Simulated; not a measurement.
# BW: relaxation and properties, part 2 of 2

This session takes BW and sets out to relax cell and atoms, compute bands, density of states and charges and compare with the cell as listed.

DFT PBE, scalar-relativistic, plane waves, PAW. Earlier steps stand in the parts before.

## 4. Bands, states and charges

input.yaml reads:

```yaml
crystal:
  lattice:
    - [1.5896848982, -4.2547247854, 0.0]
    - [1.5896848982, 4.2547247854, 0.0]
    - [0.0, 0.0, 3.1022323439]
  atoms:
    - { symbol: B, position: [0.5609919806, 0.4390080194, 0.25] }
    - { symbol: B, position: [0.4390080194, 0.5609919806, 0.75] }
    - { symbol: W, position: [0.8554418684, 0.1445581316, 0.25] }
    - { symbol: W, position: [0.1445581316, 0.8554418684, 0.75] }
basis:
  ecutwfc: 420
kpoints:
  mp_grid: { grid: [14, 14, 14] }
  band_path:
    path:
      - [[0.0, 0.0, 0.0], [-0.5, 0.5, 0.0], [-0.2848995, 0.7151005, 0.0]]
      - [[0.2848995, 0.2848995, 0.0], [0.0, 0.0, 0.0], [0.0, 0.0, 0.5], [0.2848995, 0.2848995, 0.5]]
      - [[-0.2848995, 0.7151005, 0.5], [-0.5, 0.5, 0.5], [-0.5, 0.5, 0.0]]
      - [[0.0, 0.0, 0.0], [0.0, 0.5, 0.0], [0.0, 0.5, 0.5], [0.0, 0.0, 0.5], [-0.5, 0.5, 0.5]]
    npoints: 14
hamiltonian:
  xc: pbe
scf:
  occupations: { method: gaussian, width: 0.1 }
  n_extra_bands: 10
output:
  forces: true
  stress: true
  eigenvalues: true
  populations: true
  dos: { projected: true, de: 0.02, nscf_kmesh: { grid: [21, 21, 21] } }
  bader: true
  write_density: true
  write_potential: true
  elf: true
  volumetric_format: npy
```

Command:

```
dft run input.yaml --threads 1 --pin off --max-ram 2560MiB --backend cpu --events-out ev --progress --plain --runs-dir out
```

The log of the run:

```text
Warning: RAYON_NUM_THREADS=1 ignored (pool sized by the plan → 1); use --threads N
scf.n_extra_bands = 10 over 17 filled bands (N_el = 34.0): the run solves 27 bands
[... 9 set-up lines as earlier in the session ...]
Crystal: 4 atoms, lattice volume = 41.965 Å³
Basis set: ecut = 420 eV, 813 PW (Γ), exchange–correlation on 64×64×48 points (8 copies of the dense FFT grid, shifted against one another)
Bands: 27, of which v1, the nominal top of the filled ones, is band 17 counted from 1 (16 counted from 0)
[... 2 set-up lines as earlier in the session ...]
k-points: 456 of 2744
[... 8 set-up lines as earlier in the session ...]
SCF iter   1: F=—  HF=-21082.917562 eV  |F-HF|=—  |Δ(HF+E_count)|=         —  Δρ=3.97e-3  dr2=6.06e-3  ethr=1.77e-3  ⟨swp⟩=5.1  Hψ=57719  notcnv=0  defer=510
preconditioner: auto → Kerker (q_TF=auto, 2.634 Å⁻¹)  [metal: Δε(μ)=0.004 eV  Ē_g=10.419 eV  σ=0.100 eV  W_gap=0.03  n_scr=12 (ndim 8)  ℏωp=24.3 eV  f_vac=0.000  D(μ)=1.66/eV (n_scr^D=12)]
SCF iter   2: F=—  HF=-21082.917046 eV  |F-HF|=—  |Δ(HF+E_count)|=   5.16e-4  Δρ=2.30e-3  dr2=2.21e-3  ethr=1.78e-5  ⟨swp⟩=1.0  Hψ=15960  notcnv=0  defer=526
SCF iter   3: F=—  HF=-21082.916728 eV  |F-HF|=—  |Δ(HF+E_count)|=   3.18e-4  Δρ=2.35e-4  dr2=2.89e-5  ethr=6.50e-6  ⟨swp⟩=2.1  Hψ=13983  notcnv=0  defer=526
SCF iter   4: F=—  HF=-21082.916721 eV  |F-HF|=—  |Δ(HF+E_count)|=   7.43e-6  Δρ=4.54e-5  dr2=3.44e-7  ethr=8.51e-8  ⟨swp⟩=2.0  Hψ=14527  notcnv=0  defer=526
iter 5 did not close the SCF: its close was put off for the readings that it lacked (scf_convergence_deferred on its scf_iter line)
SCF iter   5: F=-21082.916721 eV  HF=-21082.916721 eV  |F-HF|=1.42e-8  |Δ(HF+E_count)|=   1.01e-7  Δρ=6.82e-6  dr2=2.37e-8  ethr=1.01e-9  ⟨swp⟩=2.4  Hψ=15736  notcnv=0  defer=526
SCF iter   6: F=-21082.916721 eV  HF=-21082.916721 eV  |F-HF|=2.15e-10  |Δ(HF+E_count)|=   3.30e-9  Δρ=9.99e-7  dr2=4.06e-10  ethr=6.96e-11  ⟨swp⟩=10.7  Hψ=76372  notcnv=0
SCF 1 converged in 6 iterations: F = -21082.916721 eV  dr2 = 4.06e-10
NSCF: frozen V_eff on 158 k-points
NSCF: frozen V_eff on 1331 k-points
SCF converged after 6 iterations
Free energy (F): -21082.916721 eV
Harris-Foulkes:  -21082.916721 eV  (|F-HF|=2.15e-10)
Internal energy: -21082.908411 eV  (E = F + TS)
E sigma→0 (E₀):  -21082.912566 eV
Entropy (-TS):   -0.008310 eV (-2.078 meV/atom)
Fermi energy:    21.497111 eV
--- Per-component energies (eV) ---
  E_band       = -132.855845
  E_kinetic    = 1005.032014
  E_local      = -1302.922638  (includes V_loc(G=0)·N_el)
  E_nonlocal   = 22.029502
  E_hartree    = 478.651765
  E_xc         = -601.350807
  E_vxc        = -558.169082  (∫ρ·V_xc dr)
  E_paw        = -17282.541797  (= ΣΔE_a)
  E_vpaw       = -256.129191  (= ΣTr[D̂ρ^β])
  E_aug_tail   = -0.000125  (compensation charges beyond the density's cutoff)
  E_ewald      = -3401.806323
  E_smearing   = -0.008310  (= −TS)
  E_closure    = 0.000000  (closes the sum)
  Σ components = -21082.916721   (vs F -21082.916721, Δ=0.00e0)
--- Forces (eV/Å), atoms counted from 1 ---
  atom   1  B      0.00000000     0.00099748     0.00000000
  atom   2  B     -0.00000000    -0.00099748    -0.00000000
  atom   3  W      0.00000000    -0.00193346     0.00000000
  atom   4  W     -0.00000000     0.00193346    -0.00000000
  max |Σ_I F_I| component: 2.17e-19 eV/Å
--- Stress (GPa, compression-positive) ---
        0.014032       0.000000       0.000000
        0.000000      -0.007368      -0.000000
        0.000000      -0.000000      -0.018491
  P = ⅓ Tr σ = -0.0039 GPa (-0.039 kbar)
--- Band table (eV; the first three rows and the last of 456) ---
  k-point 0: bands = ["-53.0940", "-52.9936", "-17.7692", "-17.4047", "-17.3950", "-17.1854", "-17.0102", "-16.9926", "7.3679", "12.5731", "16.0618", "16.4636", "16.8069", "17.0141", "18.7233", "20.1953", "20.7762", "21.4887", "22.6393", "22.6407", "23.7205", "25.4623", "25.5829", "28.6495", "28.8188", "28.8337", "29.5517"]
  k-point 1: bands = ["-53.0921", "-52.9942", "-17.7590", "-17.4063", "-17.4004", "-17.1866", "-17.0301", "-17.0000", "7.4550", "12.6558", "15.8367", "16.5335", "16.7457", "17.1072", "18.6278", "19.9407", "20.7619", "21.5884", "22.5711", "22.6728", "23.6751", "25.7141", "25.9483", "28.5225", "28.5930", "28.9350", "29.9035"]
  k-point 2: bands = ["-53.0868", "-52.9962", "-17.7292", "-17.4370", "-17.3879", "-17.1901", "-17.0859", "-17.0222", "7.7107", "12.8892", "15.2790", "16.5887", "16.7282", "17.3042", "18.3494", "19.3039", "20.7757", "21.8662", "22.5532", "22.7748", "23.6168", "25.9684", "27.0549", "27.9555", "28.4233", "29.2713", "30.7295"]
  k-point 455: bands = ["-53.0317", "-53.0317", "-17.8054", "-17.8054", "-17.2641", "-17.2641", "-17.0439", "-17.0439", "10.9581", "10.9581", "15.5425", "15.5425", "17.5582", "17.5582", "18.2376", "18.2376", "20.3513", "20.3513", "21.5148", "21.5148", "24.0214", "24.0214", "30.4189", "30.4189", "30.8288", "30.8288", "31.7461"]
--- Löwdin populations: 4 sites ---
  site symbol       q [e]
     0      B      3.5445
     1      B      3.5445
     2      W     13.3864
     3      W     13.3864
  spilling = 0.004064 (of n_electrons = 34.000000)
--- Bader charges: 4 sites ---
  site symbol  charge [e]  shift [e]
     0      B     -0.7559     0.0002
     1      B     -0.7559     0.0002
     2      W      0.7559     0.0002
     3      W      0.7559     0.0002
  estimated error of the sums over rays = 8.2e-4 e
```

Wall time 2.2 min (1 thread of Arm Neoverse V1, shared host); peak memory 1 GiB.

By site:

| atom | Löwdin electrons | Bader charge (e) | Bader volume (Å³) |
| --- | --- | --- | --- |
| B1 | 3.54 | -0.76 | 7.9 |
| B2 | 3.54 | -0.76 | 7.9 |
| W3 | 13.39 | +0.76 | 13.1 |
| W4 | 13.39 | +0.76 | 13.1 |

From bands.tsv, the levels nearest the Fermi level at the path's corners, in eV from the Fermi level:

| point | band 14 | band 15 | band 16 | band 17 | band 18 | band 19 | band 20 | band 21 |
| --- | --- | --- | --- | --- | --- | --- | --- | --- |
| Γ | -4.48 | -2.77 | -1.30 | -0.72 | -0.01 | 1.14 | 1.14 | 2.22 |
| Y | -4.67 | -3.57 | -0.65 | -0.19 | 0.83 | 0.85 | 2.02 | 2.08 |
| C0 | -3.99 | -2.49 | -2.41 | -1.50 | -0.66 | 1.33 | 2.28 | 2.40 |
| Σ0 | -3.99 | -2.49 | -2.41 | -1.50 | -0.66 | 1.33 | 2.28 | 2.40 |
| Γ | -4.48 | -2.77 | -1.30 | -0.72 | -0.01 | 1.14 | 1.14 | 2.22 |
| Z | -5.14 | -3.77 | -3.77 | 2.12 | 2.12 | 2.41 | 2.41 | 3.29 |
| A0 | -5.01 | -2.99 | -2.99 | 1.53 | 1.53 | 2.65 | 2.65 | 5.25 |
| E0 | -5.01 | -2.99 | -2.99 | 1.53 | 1.53 | 2.65 | 2.65 | 5.25 |
| T | -3.94 | -3.26 | -3.26 | -1.15 | -1.15 | 0.02 | 0.02 | 2.52 |
| Y | -4.67 | -3.57 | -0.65 | -0.19 | 0.83 | 0.85 | 2.02 | 2.08 |
| Γ | -4.48 | -2.77 | -1.30 | -0.72 | -0.01 | 1.14 | 1.14 | 2.22 |
| S | -4.34 | -3.05 | -2.42 | -0.64 | -0.05 | 1.37 | 1.41 | 2.33 |
| R | -5.17 | -3.16 | -3.16 | 2.18 | 2.18 | 2.76 | 2.76 | 5.55 |
| Z | -5.14 | -3.77 | -3.77 | 2.12 | 2.12 | 2.41 | 2.41 | 3.29 |
| T | -3.94 | -3.26 | -3.26 | -1.15 | -1.15 | 0.02 | 0.02 | 2.52 |

States per cell in windows of 1 eV, from dos.tsv and pdos.tsv (zero at the Fermi level):

```
from  to  total  B 2s  B 2p  W 5d
  -8  -7   0.85  0.09  0.35  0.30
  -7  -6   1.66  0.10  0.70  0.70
  -6  -5   2.31  0.07  0.98  1.15
  -5  -4   3.15  0.07  1.11  1.82
  -4  -3   2.65  0.03  0.50  1.96
  -3  -2   1.13  0.01  0.12  0.96
  -2  -1   0.86  0.01  0.09  0.75
  -1   0   1.43  0.01  0.17  1.21
   0   1   1.67  0.02  0.20  1.39
   1   2   2.46  0.05  0.28  2.06
   2   3   2.97  0.07  0.40  2.40
   3   4   1.12  0.09  0.31  0.68
   4   5   1.96  0.35  0.53  0.83
   5   6   2.37  0.39  0.71  0.90
```

A further 20 or so states lie below the table's range.

Axes a, b and c in the maps are those of this run's conventional cell (a, b, c = 3.179, 8.509, 3.102 Å).

Density in a lattice plane of the grid's cell (edges 8.51 and 3.10 Å, at 0.000 of the third edge), which holds B and W.

Ten even steps from ' ' (0.24 e/Å³) to '@' (5.18 e/Å³):
```
                                      ++@@@@**..
                                    ..%%%%%%%%..
                                      ++@@@@**..
    ..::::..                          ..::::..  
  ..**@@@@++                                    
  ..%%%%%%%%..                                  
  ..**@@@@++                                    
    ..::::..                          ..::::..  
```
Columns run along the first of these edges and rows up along the second, over one cell in 24 and 8 even steps from the bottom left corner. Atoms in the plane (fractional): B at (0.44, 0.25), B at (0.56, 0.75), W at (0.14, 0.25), W at (0.86, 0.75).

ELF in the same plane.

Ten even steps from ' ' (0.01) to '@' (0.73):
```
--==::::::--==++++++**%%##----##%%----@@%%%%@@--
::========++++++====++##==    ++%%--==@@....%%==
--==::::::--==++++++**%%##----##%%----@@%%%%@@--
==::==****==::++##%%%%@@@@@@%%%%##++::==****==::
----@@%%%%@@----%%##----##%%**++++++==--::::::==
::==%%....@@==--%%++    ==##++====++++++========
----@@%%%%@@----%%##----##%%**++++++==--::::::==
==::==****==::++##%%%%@@@@@@%%%%##++::==****==::
```
Columns run along the first of these edges and rows up along the second, over one cell in 24 and 8 even steps from the bottom left corner. Atoms in the plane (fractional): B at (0.44, 0.25), B at (0.56, 0.75), W at (0.14, 0.25), W at (0.86, 0.75).

Both are smooth fields of the valence electrons: close to the nuclei they are not physical.

The highest ELF values outside the cores: 0.73 on the B–B line, 0.9 Å from B; 0.68 beside B, off the lines to its neighbours, 0.9 Å from B.

## 5. Back to the database's cell

input.yaml reads:

```yaml
crystal:
  lattice:
    - [1.58090606, -4.24111568, 0.0]
    - [1.58090606, 4.24111568, 0.0]
    - [0.0, 0.0, 3.0951265]
  atoms:
    - { symbol: B, position: [0.56102184, 0.43897816, 0.25] }
    - { symbol: B, position: [0.43897816, 0.56102184, 0.75] }
    - { symbol: W, position: [0.85538523, 0.14461477, 0.25] }
    - { symbol: W, position: [0.14461477, 0.85538523, 0.75] }
basis:
  ecutwfc: 420
kpoints:
  mp_grid: { grid: [14, 14, 14] }
hamiltonian:
  xc: pbe
scf:
  occupations: { method: gaussian, width: 0.1 }
output:
  forces: true
  stress: true
  eigenvalues: true
  populations: true
  write_density: true
  write_potential: true
  elf: true
  volumetric_format: npy
```

Command:

```
dft run input.yaml --threads 1 --pin off --max-ram 2560MiB --backend cpu --events-out ev --progress --plain --runs-dir out
```

The log of the run:

```text
Warning: RAYON_NUM_THREADS=1 ignored (pool sized by the plan → 1); use --threads N
[... 9 set-up lines as earlier in the session ...]
Crystal: 4 atoms, lattice volume = 41.504 Å³
Basis set: ecut = 420 eV, 813 PW (Γ), exchange–correlation on 64×64×48 points (8 copies of the dense FFT grid, shifted against one another)
Bands: 21, of which v1, the nominal top of the filled ones, is band 17 counted from 1 (16 counted from 0)
[... 2 set-up lines as earlier in the session ...]
k-points: 456 of 2744
[... 8 set-up lines as earlier in the session ...]
SCF iter   1: F=—  HF=-21082.911977 eV  |F-HF|=—  |Δ(HF+E_count)|=         —  Δρ=4.00e-3  dr2=6.14e-3  ethr=1.77e-3  ⟨swp⟩=5.2  Hψ=44556  notcnv=0
preconditioner: auto → Kerker (q_TF=auto, 2.639 Å⁻¹)  [metal: Δε(μ)=0.007 eV  Ē_g=7.517 eV  σ=0.100 eV  W_gap=0.04  n_scr=12 (ndim 8)  ℏωp=24.5 eV  f_vac=0.000  D(μ)=1.63/eV (n_scr^D=12)]
SCF iter   2: F=—  HF=-21082.911130 eV  |F-HF|=—  |Δ(HF+E_count)|=   8.48e-4  Δρ=2.05e-3  dr2=1.31e-3  ethr=1.80e-5  ⟨swp⟩=1.0  Hψ=13242  notcnv=0
SCF iter   3: F=—  HF=-21082.911026 eV  |F-HF|=—  |Δ(HF+E_count)|=   1.04e-4  Δρ=3.45e-4  dr2=2.76e-5  ethr=3.85e-6  ⟨swp⟩=2.0  Hψ=12999  notcnv=0
SCF iter   4: F=—  HF=-21082.911025 eV  |F-HF|=—  |Δ(HF+E_count)|=   8.50e-8  Δρ=4.40e-5  dr2=4.83e-7  ethr=8.13e-8  ⟨swp⟩=2.5  Hψ=14696  notcnv=0
iter 5 did not close the SCF: its close was put off for the readings that it lacked (scf_convergence_deferred on its scf_iter line)
SCF iter   5: F=-21082.911026 eV  HF=-21082.911026 eV  |F-HF|=9.68e-10  |Δ(HF+E_count)|=   3.65e-8  Δρ=6.66e-6  dr2=1.18e-8  ethr=1.42e-9  ⟨swp⟩=2.2  Hψ=13964  notcnv=0
SCF iter   6: F=-21082.911026 eV  HF=-21082.911026 eV  |F-HF|=2.91e-11  |Δ(HF+E_count)|=  4.37e-10  Δρ=9.77e-7  dr2=2.41e-10  ethr=3.48e-11  ⟨swp⟩=6.7  Hψ=58012  notcnv=0
SCF 1 converged in 6 iterations: F = -21082.911026 eV  dr2 = 2.41e-10
SCF converged after 6 iterations
Free energy (F): -21082.911026 eV
Harris-Foulkes:  -21082.911026 eV  (|F-HF|=2.91e-11)
Internal energy: -21082.902869 eV  (E = F + TS)
E sigma→0 (E₀):  -21082.906947 eV
Entropy (-TS):   -0.008157 eV (-2.039 meV/atom)
Fermi energy:    21.757617 eV
--- Per-component energies (eV) ---
  E_band       = -124.676908
  E_kinetic    = 1006.816617
  E_local      = -1287.316906  (includes V_loc(G=0)·N_el)
  E_nonlocal   = 22.151088
  E_hartree    = 474.443071
  E_xc         = -601.949569
  E_vxc        = -558.954817  (∫ρ·V_xc dr)
  E_paw        = -17282.665562  (= ΣΔE_a)
  E_vpaw       = -256.258967  (= ΣTr[D̂ρ^β])
  E_aug_tail   = -0.000127  (compensation charges beyond the density's cutoff)
  E_ewald      = -3414.381481
  E_smearing   = -0.008157  (= −TS)
  E_closure    = -0.000000  (closes the sum)
  Σ components = -21082.911026   (vs F -21082.911026, Δ=0.00e0)
--- Forces (eV/Å), atoms counted from 1 ---
  atom   1  B      0.00000000    -0.00260732     0.00000000
  atom   2  B      0.00000000     0.00260732     0.00000000
  atom   3  W      0.00000000     0.01665132     0.00000000
  atom   4  W      0.00000000    -0.01665132     0.00000000
  max |Σ_I F_I| component: 0.00e0 eV/Å
--- Stress (GPa, compression-positive) ---
        4.431740       0.000000       0.000000
        0.000000       3.765055       0.000000
        0.000000       0.000000       3.334531
  P = ⅓ Tr σ = 3.8438 GPa (38.438 kbar)
--- Band table (eV; the first three rows and the last of 456) ---
  k-point 0: bands = ["-52.8194", "-52.7139", "-17.5170", "-17.1337", "-17.1322", "-16.9071", "-16.7321", "-16.7134", "7.5473", "12.7481", "16.2449", "16.6957", "17.0499", "17.2049", "18.9477", "20.4581", "21.0263", "21.7542", "22.9258", "22.9382", "23.9915"]
  k-point 1: bands = ["-52.8174", "-52.7146", "-17.5065", "-17.1438", "-17.1293", "-16.9082", "-16.7526", "-16.7210", "7.6352", "12.8317", "16.0224", "16.7661", "16.9869", "17.2972", "18.8502", "20.1999", "21.0124", "21.8565", "22.8566", "22.9708", "23.9463"]
  k-point 2: bands = ["-52.8118", "-52.7168", "-17.4757", "-17.1754", "-17.1164", "-16.9119", "-16.8102", "-16.7438", "7.8932", "13.0678", "15.4688", "16.8253", "16.9625", "17.4945", "18.5666", "19.5551", "21.0265", "22.1408", "22.8404", "23.0705", "23.8894"]
  k-point 455: bands = ["-52.7541", "-52.7541", "-17.5556", "-17.5556", "-16.9885", "-16.9885", "-16.7651", "-16.7651", "11.1444", "11.1444", "15.7741", "15.7741", "17.7974", "17.7974", "18.4490", "18.4490", "20.6092", "20.6092", "21.7682", "21.7682", "24.2922"]
--- Löwdin populations: 4 sites ---
  site symbol       q [e]
     0      B      3.5421
     1      B      3.5421
     2      W     13.3893
     3      W     13.3893
  spilling = 0.004036 (of n_electrons = 34.000000)
```

Run time: 26 s. Hardware: 1 thread of Arm Neoverse V1, shared host; peak memory 0.54 GiB.

By site:

| atom | Löwdin electrons |
| --- | --- |
| B1 | 3.54 |
| B2 | 3.54 |
| W3 | 13.39 |
| W4 | 13.39 |

Axes a, b and c in the maps are those of this run's conventional cell (a, b, c = 3.162, 8.482, 3.095 Å).

Density in a lattice plane of the grid's cell (edges 8.48 and 3.10 Å, at 0.000 of the third edge), which holds B and W.

Ten even steps from '0' (0.25 e/Å³) to '9' (5.18 e/Å³):
```
000000000000000000059961
000000000000000000188881
000000000000000000059961
001221000000000000012210
016995000000000000000000
018888100000000000000000
016995000000000000000000
001221000000000000012210
```
Columns run along the first of these edges and rows up along the second, over one cell in 24 and 8 even steps from the bottom left corner. Atoms in the plane (fractional): B at (0.44, 0.25), B at (0.56, 0.75), W at (0.14, 0.25), W at (0.86, 0.75).

ELF in the same plane.

Ten even steps from '0' (0.01) to '9' (0.73):
```
342223455568733783398893
244445554457400583491184
342223455568733783398893
424664257889998875246642
339889338733786555432224
248119438500475445554444
339889338733786555432224
424664257889998875246642
```
Columns run along the first of these edges and rows up along the second, over one cell in 24 and 8 even steps from the bottom left corner. Atoms in the plane (fractional): B at (0.44, 0.25), B at (0.56, 0.75), W at (0.14, 0.25), W at (0.86, 0.75).

Both are smooth fields of the valence electrons: close to the nuclei they are not physical.

Maxima of ELF outside the ion cores: 0.73 on the B–B line, 0.9 Å from B; 0.68 beside B, off the lines to its neighbours, 0.9 Å from B.

## 6. The listed cell with its atoms relaxed

Edit input.yaml of step 5 so:

```diff
@@ -22,6 +22,5 @@
   eigenvalues: true
-  populations: true
-  write_density: true
-  write_potential: true
-  elf: true
-  volumetric_format: npy
+relax:
+  adjacent_minimum: "off"
+  f_tol: 0.01
+  max_steps: 40
```

Command:

```
dft run input.yaml --threads 1 --pin off --max-ram 2560MiB --backend cpu --events-out ev --progress --plain --runs-dir out
```

The log of the run (excerpt; [...] marks lines left out):

```text
Warning: output.stress: scf.convergence.dr2_threshold = 1e-7 eV (the SCF's general default) is looser than the 4e-10 eV advised for a printed stress (1e-10 eV for each atom of the cell: 4). What an SCF threshold leaves in a stress goes as its square root, and in the free energy as the [...]
Warning: RAYON_NUM_THREADS=1 ignored (pool sized by the plan → 1); use --threads N
[...]
[... 4 set-up lines as earlier in the session ...]
[...]
Crystal: 4 atoms, lattice volume = 41.504 Å³
Basis set: ecut = 420 eV, 813 PW (Γ), exchange–correlation on 64×64×48 points (8 copies of the dense FFT grid, shifted against one another)
Bands: 21, of which v1, the nominal top of the filled ones, is band 17 counted from 1 (16 counted from 0)
[... 2 set-up lines as earlier in the session ...]
k-points: 456 of 2744
[...]
Free energy (F): -21082.911035 eV
[...]
E sigma→0 (E₀):  -21082.906953 eV
Entropy (-TS):   -0.008165 eV (-2.041 meV/atom)
Fermi energy:    21.758281 eV
[...]
--- Forces (eV/Å), atoms counted from 1 ---
  atom   1  B      0.00000000    -0.00029983     0.00000000
  atom   2  B      0.00000000     0.00029983     0.00000000
  atom   3  W      0.00000000    -0.00033021     0.00000000
  atom   4  W      0.00000000     0.00033021     0.00000000
[...]
--- Stress (GPa, compression-positive) ---
        4.419599       0.000000       0.000000
        0.000000       3.742230       0.000000
        0.000000       0.000000       3.329746
  P = ⅓ Tr σ = 3.8305 GPa (38.305 kbar)
--- Band table (eV; the first three rows and the last of 456) ---
[... band rows left out ...]
[...]
--- Relaxed structure (3 steps of the walk, 3 accepted, 0 SCFs on fresh bases) ---
  F+E_penalty+E_count = -21082.91103518 eV   max|allowed force component| = 3.302e-4 eV/Å
  atoms:
    - { symbol: B, position: [0.5610218720405966, 0.43897812795940333, 0.25] }
    - { symbol: B, position: [0.43897812795940333, 0.5610218720405966, 0.7500000000000001] }
    - { symbol: W, position: [0.8553160784100682, 0.14468392158993187, 0.25] }
    - { symbol: W, position: [0.14468392158993187, 0.8553160784100682, 0.7500000000000001] }
```

It took 54 s on 1 thread of Arm Neoverse V1, shared host; peak memory 0.58 GiB.

Relaxation path:

| step | E - E(step 1) (eV/cell) | largest force component (eV/Å) |
| --- | --- | --- |
| 1 | 0.0000 | 0.0167 |
| 2 | 0.0000 | 0.0111 |
| 3 | 0.0000 | 0.0003 |

Step 1 is the start.

## 7. Summary of results

This closing draws on all 2 parts. Changes of volume or cell count from the first structure of part 1.

```
                                                               quantity                                                                      value
                                            relaxed cell (conventional)  a = 3.179 Å, b = 8.509 Å, c = 3.102 Å, α = 90.00°, β = 90.00°, γ = 90.00°
                                                   space group (0.01 Å)                                                              Cmcm (No. 63)
                                                                 volume                                                              10.49 Å³/atom
formation energy (elements from runs with the same settings, not shown)                                                              -0.36 eV/atom
                                                                    gap                                                               none (metal)
                                              states at the Fermi level                                                       1.68 per eV per cell
                                                          Bader charges                                                         B -0.76, W +0.76 e
                                                            listed cell             1.4 meV/atom above the relaxed cell, 3.8 GPa, gap none (metal)
                                             listed cell, atoms relaxed             1.4 meV/atom above the relaxed cell, 3.8 GPa, gap none (metal)
```

The cell grew by 1.1 % in volume on relaxing. It comes out metallic. Of the projected weight within 0.25 eV of the Fermi level, the largest part is W 5d (86 %). Bader charges reach 0.8 e, so charge transfer in this metal is moderate. The listed cell costs 1.4 meV/atom and carries a pressure of 3.8 GPa at this level. These runs have no spin-orbit coupling; with W it would split and shift bands.
